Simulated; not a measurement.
Geometry optimisation, DFT PBE, scalar-relativistic, plane waves, PAW.

Input file:

```yaml
crystal:
  lattice:
    - [0.0, 5.1432, 5.1432]
    - [5.1432, 0.0, 5.1432]
    - [5.1432, 5.1432, 0.0]
  atoms:
    - { symbol: Sr, position: [0.0, 0.0, 0.0] }
    - { symbol: O, position: [0.25, 0.25, 0.25] }
    - { symbol: Sr, position: [0.0, 0.0, 0.5] }
    - { symbol: O, position: [0.25, 0.25, 0.75] }
    - { symbol: Sr, position: [0.0, 0.5, 0.0] }
    - { symbol: O, position: [0.25, 0.75, 0.25] }
    - { symbol: Sr, position: [0.0, 0.5, 0.5] }
    - { symbol: O, position: [0.25, 0.75, 0.75] }
    - { symbol: Sr, position: [0.5, 0.0, 0.0] }
    - { symbol: O, position: [0.75, 0.25, 0.25] }
    - { symbol: Sr, position: [0.5, 0.0, 0.5] }
    - { symbol: O, position: [0.75, 0.25, 0.75] }
    - { symbol: Sr, position: [0.5, 0.5, 0.0] }
    - { symbol: O, position: [0.75, 0.75, 0.25] }
    - { symbol: Sr, position: [0.5, 0.5, 0.5] }
    - { symbol: O, position: [0.75, 0.75, 0.75] }
    - { symbol: F, position: [0.6201966, 0.6289516, 0.130389], spin: 1.0 }
magnetization:
  spin_polarized: true
basis:
  ecutwfc: 420.0
kpoints:
  mp_grid: { grid: [2, 2, 2] }
hamiltonian:
  xc: pbe
scf:
  occupations: { method: fermi_dirac, width: 0.02 }
  lower_state_search: "off"
relax:
  f_tol: 0.03
  max_steps: 60
  adjacent_minimum: "off"
output:
  write_density: true
  write_potential: true
  elf: true
  volumetric_format: npy
```

Run as:

```bash
$ dft run input.yaml --threads 2 --pin off --max-ram 5120MiB --backend cpu --events-out ev --progress --plain --runs-dir out
```

Q: Where does it end, and by what steps?

A: It converged. Limits of this set-up: coarse k mesh, a small cell, in which the defect meets its images, a typed lattice constant that wasn't relaxed here. After 4 steps the energy has fallen by 1.097 eV; O6 moved furthest, 0.23 Å.

```
step  energy less start (eV)  largest force component (eV/Å)  accepted
   0                  0.0000                           1.415       yes
   1                 -0.9971                           0.290       yes
   2                 -1.0846                           0.134       yes
   3                 -1.0953                           0.055       yes
   4                 -1.0967                           0.002       yes
```

```xyz
17
Lattice="0.0000 5.1432 5.1432 5.1432 0.0000 5.1432 5.1432 5.1432 0.0000" Properties=species:S:1:pos:R:3
Sr 0.000 -0.003 0.002
O 2.555 2.552 2.591
Sr 2.576 2.574 0.002
O 5.165 5.163 2.591
Sr 2.547 0.028 2.599
O 5.277 2.439 5.011
Sr 5.143 2.574 2.569
O 7.698 5.163 5.123
Sr 0.032 2.543 2.600
O 2.442 5.275 5.011
Sr 2.576 5.142 2.570
O 5.165 7.695 5.123
Sr 2.547 2.544 5.115
O 5.277 5.276 7.847
Sr 5.175 5.172 5.114
O 7.585 7.584 7.846
F 3.862 3.858 6.429
```

Whether the end is a true minimum wasn't checked by a vibrational analysis.

The run took 79 s on 2 threads of Arm Neoverse V2, with other jobs on the host, peak memory 0.76 GiB.
